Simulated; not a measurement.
# CuI: response to strain, part 2 of 2

CuI is deformed so: equal xx and yy strain of +1 %. What stress and forces result, by LAPW, PAW and all-electron datasets made for the crystal?

DFT PBEsol; a database cell (COD). «Crystal datasets» are all-electron PAW datasets made for this crystal. The steps go on from the part before.

**5. Datasets made for this crystal**

input.yaml reads:

```yaml
crystal:
  lattice:
    - [4.3531002229, 0.0, 0.0]
    - [-2.1765501115, 3.7698953782, 0.0]
    - [0.0, 0.0, 7.09]
  atoms:
    - { symbol: Cu, position: [0.3333333333, 0.6666666667, 0.0] }
    - { symbol: Cu, position: [0.6666666667, 0.3333333333, 0.5] }
    - { symbol: I, position: [0.3333333333, 0.6666666667, 0.385] }
    - { symbol: I, position: [0.6666666667, 0.3333333333, 0.885] }
kpoints:
  mp_grid: { grid: [11, 11, 6] }
scf:
  occupations: { method: fermi_dirac, width: 0.03 }
hamiltonian:
  xc: pbesol
  pseudopotentials: { kind: all_electron, datasets: crystal }
output:
  forces: true
  stress: true
  eigenvalues: true
  efg: { contact_densities: true }
```

Launch:

```
$ dft run input.yaml --threads 1 --pin off --max-ram 6144MiB --backend cpu --events-out ev --progress --plain --runs-dir out
```

What it wrote:

```text
hamiltonian.pseudopotentials.datasets: crystal makes datasets for this crystal and solves the spheres of its atoms anew in each pass: cutoff 220.0 eV, the density's 1100.0 eV; for an error of 0.50 meV an atom under PBE, 2.0 meV for the cell; an energy difference from a run of another recipe may be off by several times the error for the cell, under r2SCAN by more, where some 0.1 meV an atom stays at smaller errors; Cu in spheres of 1.376 Å, 11 of its electrons in bands, 8 on its site; I in spheres of 1.265 Å, 7 of its electrons in bands, 10 on its site; only band paths and densities of states list, in semicore columns, the levels of the semicore shells that are solved separately: 3s of Cu, 3p of Cu, 4d of I
I: output.efg is read without spin–orbit coupling, which moves field gradients at and beside such atoms by some per cent and up to a factor of two; PAW files take it under magnetization.noncollinear and magnetization.spin_orbit
Engine: dft
Pseudopotentials: kind: all_electron
Pseudopotential: Cu, paw, valence charge 19, recommended cutoff 220 eV (normal), Koelling and Harmon's equation, gaussian nucleus
Pseudopotential: I, paw, valence charge 17, recommended cutoff 220 eV (normal), Koelling and Harmon's equation, gaussian nucleus
Functional definition: PBEsol
  exchange = pbesol_x
  correlation = pbesol_c
Crystal: 4 atoms, lattice volume = 116.352 Å³
Basis set: ecut = 220 eV, 845 PW (Γ), exchange–correlation on 48×48×80 points (8 copies of the dense FFT grid, shifted against one another)
Bands: 22, of which v1, the nominal top of the filled ones, is band 18 counted from 1 (17 counted from 0)
Symmetry: 12 space group operations
Space group: P63mc (ITA 186), of the structure as read, at distance tolerance 4.9e-5 Å
k-points: 64 of 726 (time reversal used)
Non-local potential: Cu, projectors of the file, l = 0: 1, l = 1: 1, l = 2: 2
Non-local potential: I, projectors of the file, l = 0: 1, l = 1: 1
PAW form: soft (Blöchl's): semilocal exchange-correlation on the pseudo side does not see the compensation charge
PAW one-centre angular grid: Cu, 590 points (default); XC on its mesh's 1925 points in the sphere
PAW one-centre angular grid: I, 110 points (default); XC on its mesh's 1831 points in the sphere
Initial density: superposition of atomic densities (neutral atoms: chi_scale 0, normalization atom)
Initial wavefunctions: pseudopotential atomic-orbital guess
Functional: x = pbesol(κ = 0.804, μ = 0.12345679012345678), c = pbesol(β = 0.046)
iter 1 solved again at ethr=8.01e-3 eV; its pass at ethr=1.00e-1 eV (dr2=2.89e0 eV) is discarded
SCF iter   1: F=—  HF=-477118.970363 eV  |F-HF|=—  |Δ(HF+E_count)|=         —  Δρ=3.89e-2  dr2=1.81e0  ethr=8.01e-3  ⟨swp⟩=4.6  Hψ=8297  notcnv=0
preconditioner: auto → Resta (q_TF=auto, 2.244 Å⁻¹)  ε∞=10.1  [insulator: Δε(μ)=0.223 eV  Ē_g=6.840 eV  σ=0.030 eV  W_gap=0.94  n_scr=22 (ndim 8)  ℏωp=20.7 eV  f_vac=0.029  D(μ)=0.01/eV (n_scr^D=0)  ε∞_Penn≈10.1]
SCF iter   2: F=—  HF=-477119.159438 eV  |F-HF|=—  |Δ(HF+E_count)|=   1.89e-1  Δρ=1.58e-2  dr2=3.14e-1  ethr=5.02e-3  ⟨swp⟩=3.9  Hψ=4257  notcnv=0  defer=1
SCF iter   3: F=—  HF=-477118.699074 eV  |F-HF|=—  |Δ(HF+E_count)|=   4.60e-1  Δρ=1.27e-2  dr2=1.72e-1  ethr=8.72e-4  ⟨swp⟩=4.1  Hψ=4475  notcnv=0  defer=2
iter 4 solved again at ethr=3.07e-5 eV; its pass at ethr=4.79e-4 eV (dr2=1.10e-2 eV) is discarded
SCF iter   4: F=—  HF=-477118.659487 eV  |F-HF|=—  |Δ(HF+E_count)|=   3.96e-2  Δρ=2.81e-3  dr2=9.14e-3  ethr=3.07e-5  ⟨swp⟩=3.2  Hψ=6343  notcnv=0  defer=10
eigensolver tolerance schedule: the retry pair's looser diagonalisation over-reported the residual by 0.21 of it (diagonalisation noise at 0.23 of the residual, at the tolerance the schedule requests for it); recorded, not acted on — ethr = c·dr2/N_el stays at c = 1.0e-1
SCF iter   5: F=—  HF=-477118.659561 eV  |F-HF|=—  |Δ(HF+E_count)|=   7.34e-5  Δρ=1.11e-3  dr2=1.58e-3  ethr=2.54e-5  ⟨swp⟩=2.8  Hψ=2716  notcnv=0  defer=3
SCF iter   6: F=—  HF=-477118.662147 eV  |F-HF|=—  |Δ(HF+E_count)|=   2.59e-3  Δρ=8.42e-4  dr2=1.13e-3  ethr=4.38e-6  ⟨swp⟩=4.0  Hψ=4488  notcnv=0  defer=4
SCF iter   7: F=—  HF=-477118.662027 eV  |F-HF|=—  |Δ(HF+E_count)|=   1.20e-4  Δρ=3.33e-4  dr2=2.38e-4  ethr=3.15e-6  ⟨swp⟩=2.1  Hψ=2604  notcnv=0  defer=1
SCF iter   8: F=—  HF=-477118.662070 eV  |F-HF|=—  |Δ(HF+E_count)|=   4.35e-5  Δρ=1.94e-4  dr2=5.05e-5  ethr=6.62e-7  ⟨swp⟩=4.0  Hψ=3804  notcnv=0
SCF iter   9: F=—  HF=-477118.662072 eV  |F-HF|=—  |Δ(HF+E_count)|=   1.57e-6  Δρ=1.06e-4  dr2=1.30e-5  ethr=1.40e-7  ⟨swp⟩=2.0  Hψ=2568  notcnv=0
SCF iter  10: F=—  HF=-477118.662072 eV  |F-HF|=—  |Δ(HF+E_count)|=   4.83e-7  Δρ=1.35e-5  dr2=4.41e-7  ethr=3.62e-8  ⟨swp⟩=3.8  Hψ=3586  notcnv=0
SCF iter  11: F=—  HF=-477118.662072 eV  |F-HF|=—  |Δ(HF+E_count)|=   4.34e-7  Δρ=4.23e-6  dr2=3.89e-8  ethr=1.22e-9  ⟨swp⟩=3.0  Hψ=3398  notcnv=0
SCF iter  12: F=—  HF=-477118.662117 eV  |F-HF|=—  |Δ(HF+E_count)|=   4.46e-5  Δρ=1.47e-5  dr2=6.58e-8  ethr=1.08e-10  ⟨swp⟩=4.0  Hψ=4572  notcnv=0
SCF iter  13: F=—  HF=-477118.662123 eV  |F-HF|=—  |Δ(HF+E_count)|=   5.87e-6  Δρ=7.49e-5  dr2=6.38e-6  ethr=1.08e-10  ⟨swp⟩=5.2  Hψ=5518  notcnv=0
SCF iter  14: F=—  HF=-477118.662117 eV  |F-HF|=—  |Δ(HF+E_count)|=   5.17e-6  Δρ=3.01e-5  dr2=8.69e-7  ethr=1.08e-10  ⟨swp⟩=5.4  Hψ=5633  notcnv=0
SCF iter  15: F=—  HF=-477118.662117 eV  |F-HF|=—  |Δ(HF+E_count)|=   5.03e-7  Δρ=8.98e-6  dr2=8.49e-8  ethr=1.08e-10  ⟨swp⟩=4.0  Hψ=4440  notcnv=0
SCF iter  16: F=-477118.662117 eV  HF=-477118.662117 eV  |F-HF|=2.68e-9  |Δ(HF+E_count)|=   3.96e-8  Δρ=1.27e-6  dr2=1.99e-9  ethr=1.08e-10  ⟨swp⟩=3.8  Hψ=3604  notcnv=0
SCF 1 converged in 16 iterations: F = -477118.662106 eV  dr2 = 1.99e-9
  Residual-converged pass: ⟨swp⟩=4.0  Hψ=3435  notcnv=0  max |occ|·‖R‖ = 6.6e-6 eV (tolerance 6.7e-6 eV)  dr2=1.88e-9  dr2_onsite=1.95e-9  max |Δocc| = 3.0e-13
SCF converged after 16 iterations
Free energy (F): -477118.662106 eV
Harris-Foulkes:  -477118.662106 eV  (|F-HF|=2.68e-9)
Internal energy: -477118.662106 eV  (E = F + TS)
E sigma→0 (E₀):  -477118.662106 eV
Past the cutoff: the bands carry plane waves up to 1.75 times it, of which those up to 1.5 times it add -0.000543 eV an atom, each by itself; the spheres take 0.000490 eV an atom off the energy for waves past 1.75 times it
By the cutoff:   a pressure is off by up to 0.008 GPa (1.2 times the spheres' own share and the shells' term, over an atom's volume, and 0.004 GPa: a bound that held against runs at twice the plane waves)
Past the cutoffs: a stress includes 0.0030 GPa for waves and charges beyond them, in addition to the slope of what the spheres take
In the spheres:  the bands' charges fall short by 1.0e-6 e at most (sound up to 1e-3), those of shells solved beside the bands by 2.4e-7 e (sound up to 5e-4)
Fermi energy:    8.991077 eV
--- Per-component energies (eV) ---
  The terms above E_closure are by the made datasets' own strengths, without shells solved beside the bands.
--- Forces (eV/Å), atoms counted from 1 ---
  atom   1  Cu     0.00000000    -0.00000000     0.09818754
  atom   2  Cu     0.00000000     0.00000000     0.09818754
  atom   3  I     -0.00000000     0.00000000    -0.09819225
  atom   4  I      0.00000000    -0.00000000    -0.09819225
  max |Σ_I F_I| component: 9.42e-6 eV/Å
--- Stress (GPa, compression-positive) ---
       -3.816087      -0.000000       0.000000
       -0.000000      -3.816087       0.000000
        0.000000       0.000000      -3.852818
  P = ⅓ Tr σ = -3.8283 GPa (-38.283 kbar)
  It holds what live shells' own plane waves past their cutoff add
--- PAW observables at the nuclei: V_zz in 10²¹ V/m², potentials from the cell's mean, atoms counted from 1 ---
  atom   1  Cu V_zz =    +0.523194   η = 0.0000   by run symmetry: allowed
            electrostatic potential = -3753.030458 V   contact ρ = 147307.326125 e/Å³
  atom   2  Cu V_zz =    +0.523194   η = 0.0000   by run symmetry: allowed
            electrostatic potential = -3753.030458 V   contact ρ = 147307.326125 e/Å³
  atom   3  I  V_zz =    -3.204633   η = 0.0000   by run symmetry: allowed
            electrostatic potential = -8884.937304 V   contact ρ = 1601468.378117 e/Å³
  atom   4  I  V_zz =    -3.204633   η = 0.0000   by run symmetry: allowed
            electrostatic potential = -8884.937304 V   contact ρ = 1601468.378117 e/Å³
--- Band table (eV; the first three rows and the last of 64) ---
  k-point 0: bands = ["-5.3497", "-4.8562", "3.2140", "4.9231", "4.9231", "4.9807", "4.9807", "5.1553", "6.7294", "6.7294", "6.8349", "6.8349", "6.8861", "7.9063", "7.9063", "8.3594", "8.4947", "8.4947", "9.4445", "10.2534"]
  k-point 1: bands = ["-5.3199", "-4.8930", "3.3281", "4.9258", "4.9258", "4.9757", "4.9757", "5.0029", "6.7387", "6.7387", "6.8306", "6.8306", "6.9405", "7.9404", "7.9404", "8.0587", "8.4498", "8.4498", "9.8647", "10.3032"]
  k-point 2: bands = ["-5.2363", "-4.9905", "3.6476", "4.6066", "4.9341", "4.9341", "4.9629", "4.9629", "6.7628", "6.7628", "6.8164", "6.8164", "7.0952", "7.6520", "8.0375", "8.0375", "8.3315", "8.3315", "10.4312", "10.4395"]
  k-point 63: bands = ["-4.7275", "-4.7275", "3.3058", "3.3058", "4.2817", "4.2817", "5.1378", "5.1378", "6.6775", "6.6775", "6.8376", "6.8376", "6.9496", "6.9496", "7.0832", "7.0832", "7.5218", "7.5218", "11.6618", "11.6618"]
```

Run time: 32 s. Hardware: 1 thread of Intel Xeon 6975P-C (Granite Rapids), shared host; peak memory 0.99 GiB.

Result: pressure -3.83 GPa; gap on the k mesh 0.95 eV; largest force 0.098 eV/Å; Vzz Cu1 0.52 (η = 0.00), I3 -3.20 (η = 0.00) (10²¹ V/m²).

**6. Side by side**

Stress (GPa, compression positive):

```tsv
method	xx	yy	zz	yz	xz	xy
LAPW	-3.81	-3.81	-3.85	0.00	0.00	0.00
PAW	-3.83	-3.83	-3.86	0.00	0.00	0.00
crystal datasets	-3.82	-3.82	-3.85	0.00	0.00	0.00
```

Forces (eV/Å):

```tsv
atom	LAPW x	LAPW y	LAPW z	PAW x	PAW y	PAW z	crystal datasets x	crystal datasets y	crystal datasets z
Cu1	0.000	0.000	0.098	0.000	0.000	0.098	0.000	0.000	0.098
Cu2	0.000	0.000	0.098	0.000	0.000	0.098	0.000	0.000	0.098
I3	0.000	0.000	-0.098	0.000	0.000	-0.098	0.000	0.000	-0.098
I4	0.000	0.000	-0.098	0.000	0.000	-0.098	0.000	0.000	-0.098
```

| method | pressure (GPa) | gap on the k mesh (eV) | largest force (eV/Å) | Vzz Cu1 (10²¹ V/m²) | Vzz I3 (10²¹ V/m²) | SCF cycles, all passes |
| --- | --- | --- | --- | --- | --- | --- |
| LAPW | -3.83 | 0.95 | 0.098 | – | – | 11 |
| PAW | -3.84 | 0.95 | 0.098 | 0.53 | -3.19 | 8 |
| crystal datasets | -3.83 | 0.95 | 0.098 | 0.52 | -3.20 | 16 |

**7. Summary of results**

This closing draws on all 2 parts.

| quantity | value |
| --- | --- |
| pressure | LAPW -3.83, PAW -3.84, crystal datasets -3.83 GPa |
| largest shear or deviatoric stress (LAPW) | 0.02 GPa |

The largest part of the stress beyond the pressure is 0.02 GPa in size, in the zz component; the atoms are carried along and not relaxed. No run of the undeformed cell stands beside it, so the pressure holds what the given cell had before the change. PAW: stress within 0.01 GPa of LAPW, forces within 1 meV/Å. Crystal datasets: stress within 0.01 GPa of LAPW, forces within 1 meV/Å. Spin-orbit coupling is left out, though the cell holds I; in elements this heavy it can shift bands and gaps by tenths of an eV.
